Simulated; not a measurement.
# TePdSe (P3m1): further runs, part 2 of 2

Earlier steps stand in the parts before.

**5. Band structure, PBEsol+U**

Contents of input.yaml:

```yaml
crystal:
  lattice:
    - [3.9274424298, 0.0, 0.0]
    - [-1.9637212149, 3.4012649161, 0.0]
    - [0.0, 0.0, 5.02889425]
  atoms:
    - { symbol: Te, position: [0.0, 0.0, 0.73054879] }
    - { symbol: Pd, position: [0.3333333333, 0.6666666667, 0.00891063] }
    - { symbol: Se, position: [0.6666666667, 0.3333333333, 0.26054058] }
hamiltonian:
  xc: pbesol
  pseudopotentials: { kind: paw }
  hubbard: { sites: [{ species: Pd, l: d, u_eff: 3.0 }] }
kpoints:
  mp_grid: { grid: [8, 8, 5] }
  band_path:
    path:
      - [[0.0, 0.0, 0.0], [0.5, 0.0, 0.0], [0.3333333333, 0.3333333333, 0.0], [0.0, 0.0, 0.0], [0.0, 0.0, 0.5], [0.5, 0.0, 0.5], [0.3333333333, 0.3333333333, 0.5], [0.0, 0.0, 0.5]]
      - [[0.5, 0.0, 0.5], [0.5, 0.0, 0.0]]
      - [[0.3333333333, 0.3333333333, 0.0], [0.3333333333, 0.3333333333, 0.5]]
    npoints: 14
scf:
  occupations: { method: fermi_dirac, width: 0.05 }
  n_extra_bands: 7
output:
  forces: true
  stress: true
  eigenvalues: true
  fatbands: false
```

Potentials or basis: built-in PAW.

Command:

```console
$ dft run input.yaml --threads 2 --pin off --max-ram 5632MiB --backend cpu --events-out ev --progress --plain --runs-dir out
```

What it wrote:

```text
Warning: RAYON_NUM_THREADS=2 ignored (pool sized by the plan → 2); use --threads N
Te: projections on atomic orbitals take those of the free atom [Kr] 4d10 5s2 5p4, of charge +0.00 (hamiltonian.pseudopotentials.projection_atoms); the dataset's partial waves leave at most 7.8e-6 of an orbital's norm unspanned inside its sphere
[... 76 lines left out ...]
       -0.000000      -2.526131      -0.000000
       -0.000000      -0.000000      -3.861704
  P = ⅓ Tr σ = -2.9713 GPa (-29.713 kbar)
--- Band table (eV; the first three rows and the last of 40) ---
  k-point 0: bands = ["-72.2550", "-38.0502", "-38.0502", "-37.9834", "-35.9941", "-35.9831", "-35.9831", "-35.9480", "-35.9480", "-25.2100", "-25.2046", "-25.2046", "-25.1856", "-25.1856", "-2.0652", "1.1075", "5.7258", "6.6109", "6.6109", "7.9696", "7.9696", "9.3955", "11.8571", "11.8571", "13.0191", "13.0191", "13.6461", "15.5340", "17.4590", "19.3240", "19.3240", "22.2571"]
  k-point 1: bands = ["-72.2550", "-38.0502", "-38.0502", "-37.9834", "-35.9941", "-35.9831", "-35.9831", "-35.9480", "-35.9480", "-25.2100", "-25.2046", "-25.2046", "-25.1857", "-25.1857", "-1.9046", "0.6652", "6.2682", "6.6420", "6.6420", "7.9528", "7.9528", "9.4719", "11.5444", "11.5444", "12.7273", "13.4443", "13.4443", "16.0184", "18.1107", "19.0633", "19.0633", "21.7373"]
  k-point 2: bands = ["-72.2550", "-38.0502", "-38.0502", "-37.9834", "-35.9941", "-35.9831", "-35.9831", "-35.9480", "-35.9480", "-25.2099", "-25.2046", "-25.2046", "-25.1857", "-25.1857", "-1.5190", "-0.0879", "6.6940", "6.6940", "7.1545", "7.9268", "7.9268", "9.7721", "11.2018", "11.2018", "11.3069", "14.0111", "14.0111", "17.0547", "18.6620", "18.6620", "18.8365", "20.7252"]
  k-point 39: bands = ["-72.2548", "-38.0534", "-38.0524", "-37.9834", "-35.9941", "-35.9835", "-35.9827", "-35.9483", "-35.9480", "-25.2071", "-25.2053", "-25.2047", "-25.1836", "-25.1818", "-0.8263", "0.7849", "6.1010", "6.4394", "7.5614", "7.9590", "8.1530", "8.2482", "8.6818", "9.2224", "9.6709", "13.6821", "14.3745", "18.5112", "19.3442", "20.0517", "20.4852", "21.6011"]
Occupation matrices written to <dir>
```

bands.tsv:

```text
# k_distance	band_0	band_1	band_2	band_3	band_4	band_5	band_6	band_7	band_8	band_9	band_10	band_11	band_12	band_13	band_14	band_15	band_16	band_17	band_18	band_19	band_20	band_21	band_22	band_23	band_24	band_25	band_26	band_27	band_28	band_29	band_30	band_31
# fermi_ev = 12.118290
[... 147 lines left out ...]
6.876444	-84.373055	-50.171516	-50.170934	-50.101658	-48.112415	-48.101765	-48.101025	-48.066632	-48.066262	-37.325247	-37.323506	-37.323087	-37.301317	-37.300524	-12.925206	-11.312878	-5.943293	-5.723580	-4.361015	-4.025783	-4.006732	-3.951618	-3.636321	-2.976673	-2.908275	1.975896	2.487635	7.030390	7.123448	8.120922	8.341047	9.743373
6.921066	-84.373055	-50.171517	-50.170935	-50.101659	-48.112416	-48.101765	-48.101025	-48.066632	-48.066262	-37.325251	-37.323509	-37.323089	-37.301316	-37.300523	-12.924603	-11.311931	-5.949077	-5.728305	-4.299502	-4.020380	-4.018398	-3.945292	-3.695790	-2.989324	-2.917261	2.012585	2.520335	7.050782	7.082729	8.112675	8.379572	9.776423
```

It took 15 s on 2 threads of AMD EPYC 7R43 (Zen 3), shared host; peak memory 0.56 GiB.

What came out:

* Free energy: -19232.3741 eV
* Pressure: -3.0 GPa
* Largest force: 0.072 eV/Å
* Band gap on the k mesh: none (metal or under the smearing width)

Forces in eV/Å, atoms in the order of the input:
```
Te   0.000  0.000 -0.064
Pd   0.000  0.000  0.072
Se   0.000  0.000 -0.008
```

Levels at the corners of the path, in eV from the Fermi level:
| point | band 21 | band 22 | band 23 | band 24 | band 25 | band 26 | band 27 | band 28 | band 29 | band 30 |
| --- | --- | --- | --- | --- | --- | --- | --- | --- | --- | --- |
| Γ | -4.15 | -2.72 | -0.26 | -0.26 | 0.90 | 0.90 | 1.53 | 3.42 | 5.34 | 7.21 |
| M | -3.74 | -3.29 | -2.96 | -2.92 | -2.56 | 0.18 | 2.25 | 4.70 | 6.36 | 6.83 |
| K | -4.37 | -4.02 | -1.75 | -1.51 | -1.47 | -0.70 | -0.23 | 4.51 | 7.44 | 8.06 |
| Γ | -4.15 | -2.72 | -0.26 | -0.26 | 0.90 | 0.90 | 1.53 | 3.42 | 5.34 | 7.21 |
| A | -4.20 | -2.20 | -1.14 | -0.97 | -0.97 | 1.99 | 1.99 | 5.23 | 6.47 | 6.47 |
| L | -3.92 | -3.67 | -3.30 | -1.78 | -0.42 | 0.28 | 1.28 | 5.06 | 5.47 | 7.63 |
| H | -4.02 | -3.95 | -3.70 | -2.99 | -2.92 | 2.01 | 2.52 | 7.05 | 7.08 | 8.11 |
| A | -4.20 | -2.20 | -1.14 | -0.97 | -0.97 | 1.99 | 1.99 | 5.23 | 6.47 | 6.47 |
| L | -3.92 | -3.67 | -3.30 | -1.78 | -0.42 | 0.28 | 1.28 | 5.06 | 5.47 | 7.63 |
| M | -3.74 | -3.29 | -2.96 | -2.92 | -2.56 | 0.18 | 2.25 | 4.70 | 6.36 | 6.83 |
| K | -4.37 | -4.02 | -1.75 | -1.51 | -1.47 | -0.70 | -0.23 | 4.51 | 7.44 | 8.06 |
| H | -4.02 | -3.95 | -3.70 | -2.99 | -2.92 | 2.01 | 2.52 | 7.05 | 7.08 | 8.11 |

Eigenvalues of the final occupation matrices:
```tsv
site	spin	trace	eigenvalues
site 1	1	4.61	0.83 0.83 0.98 0.99 0.99
```

Caveat: spin-orbit coupling is left out, which moves the levels of the heavy elements; U without spin polarisation on a metal has little footing; the PAW data sets come from PBE, with cores solved anew for the run's functional, which leaves a small shift of forces and pressure.

**6. Band structure, PBEsol+U**

Edit input.yaml of step 5 so:

```diff
@@ -12,3 +12,3 @@
   pseudopotentials: { kind: paw }
-  hubbard: { sites: [{ species: Pd, l: d, u_eff: 3.0 }] }
+  hubbard: { sites: [{ species: Pd, l: d, u_eff: 4.0 }] }
 kpoints:
@@ -28,2 +28,6 @@
   eigenvalues: true
-  fatbands: false
+  fatbands: true
+  write_density: true
+  write_potential: true
+  elf: true
+  volumetric_format: npy
```

Potentials or basis: built-in PAW.

Command:

```console
$ dft run input.yaml --threads 2 --pin off --max-ram 5632MiB --backend cpu --events-out ev --progress --plain --runs-dir out
```

Wall time 24 s (2 threads of AMD EPYC 7R43 (Zen 3), shared host); peak memory 0.6 GiB.

The run converged. Its results:

| Quantity | Value |
| --- | --- |
| Free energy | -19232.0545 eV |
| Pressure | -2.9 GPa |
| Largest force | 0.102 eV/Å |
| Band gap on the k mesh | none (metal or under the smearing width) |

Forces on the atoms (eV/Å):
```
Te   0.000  0.000 -0.102
Pd   0.000  0.000  0.062
Se   0.000  0.000  0.040
```

Stress tensor (GPa, compression positive):
```
-2.35  0.00  0.00
 0.00 -2.35  0.00
 0.00  0.00 -4.04
```

Levels at the corners of the path, in eV from the Fermi level:
| point | band 21 | band 22 | band 23 | band 24 | band 25 | band 26 | band 27 | band 28 | band 29 | band 30 |
| --- | --- | --- | --- | --- | --- | --- | --- | --- | --- | --- |
| Γ | -4.42 | -2.86 | -0.23 | -0.23 | 0.90 | 0.90 | 1.55 | 3.46 | 5.40 | 7.26 |
| M | -3.96 | -3.26 | -2.92 | -2.92 | -2.60 | 0.17 | 2.26 | 4.76 | 6.42 | 6.89 |
| K | -4.57 | -4.27 | -1.76 | -1.51 | -1.43 | -0.74 | -0.25 | 4.57 | 7.50 | 8.11 |
| Γ | -4.42 | -2.86 | -0.23 | -0.23 | 0.90 | 0.90 | 1.55 | 3.46 | 5.40 | 7.26 |
| A | -4.47 | -2.18 | -1.15 | -0.94 | -0.94 | 1.99 | 1.99 | 5.28 | 6.54 | 6.54 |
| L | -4.20 | -3.81 | -3.46 | -1.74 | -0.39 | 0.27 | 1.28 | 5.10 | 5.53 | 7.67 |
| H | -4.15 | -4.07 | -3.69 | -3.12 | -3.06 | 2.02 | 2.53 | 7.10 | 7.13 | 8.16 |
| A | -4.47 | -2.18 | -1.15 | -0.94 | -0.94 | 1.99 | 1.99 | 5.28 | 6.54 | 6.54 |
| L | -4.20 | -3.81 | -3.46 | -1.74 | -0.39 | 0.27 | 1.28 | 5.10 | 5.53 | 7.67 |
| M | -3.96 | -3.26 | -2.92 | -2.92 | -2.60 | 0.17 | 2.26 | 4.76 | 6.42 | 6.89 |
| K | -4.57 | -4.27 | -1.76 | -1.51 | -1.43 | -0.74 | -0.25 | 4.57 | 7.50 | 8.11 |
| H | -4.15 | -4.07 | -3.69 | -3.12 | -3.06 | 2.02 | 2.53 | 7.10 | 7.13 | 8.16 |

Eigenvalues of the final occupation matrices:
```tsv
site	spin	trace	eigenvalues
site 1	1	4.63	0.84 0.84 0.99 0.99 0.99
```

Caveat: spin-orbit coupling is left out, which moves the levels of the heavy elements; U without spin polarisation on a metal has little footing; the PAW data sets come from PBE, with cores solved anew for the run's functional, which leaves a small shift of forces and pressure.

**7. Overview**

```csv
level,U,hubbard projectors,double counting,gap on the mesh (eV),pressure (GPa),largest force (eV/Å)
PBEsol,-,-,-,none,-3.0,0.12
PBEsol+U,Pd d U = 1 eV,ortho-atomic (the default),fll (the default),none,-3.0,0.09
PBEsol+U,Pd d U = 2 eV,ortho-atomic (the default),fll (the default),none,-3.0,0.08
PBEsol+U,Pd d U = 3 eV,ortho-atomic (the default),fll (the default),none,-3.0,0.07
PBEsol+U,Pd d U = 4 eV,ortho-atomic (the default),fll (the default),none,-2.9,0.10
```

Alike in all rows: task band structure; potentials or basis built-in PAW; no spin polarisation; cell as given; k mesh 8 × 8 × 5; cutoff (eV) 420; smearing fermi-dirac 0.05 eV.

Every run on the cell as given and a fine mesh finds a metal.

Caveats: spin-orbit coupling is left out, which moves the levels of the heavy elements; the PAW data sets come from PBE, with cores solved anew for the run's functional, which leaves a small shift of forces and pressure; U without spin polarisation on a metal has little footing (some runs).

Total energies depend on the potentials used, so only differences within one code and one set of settings carry meaning.
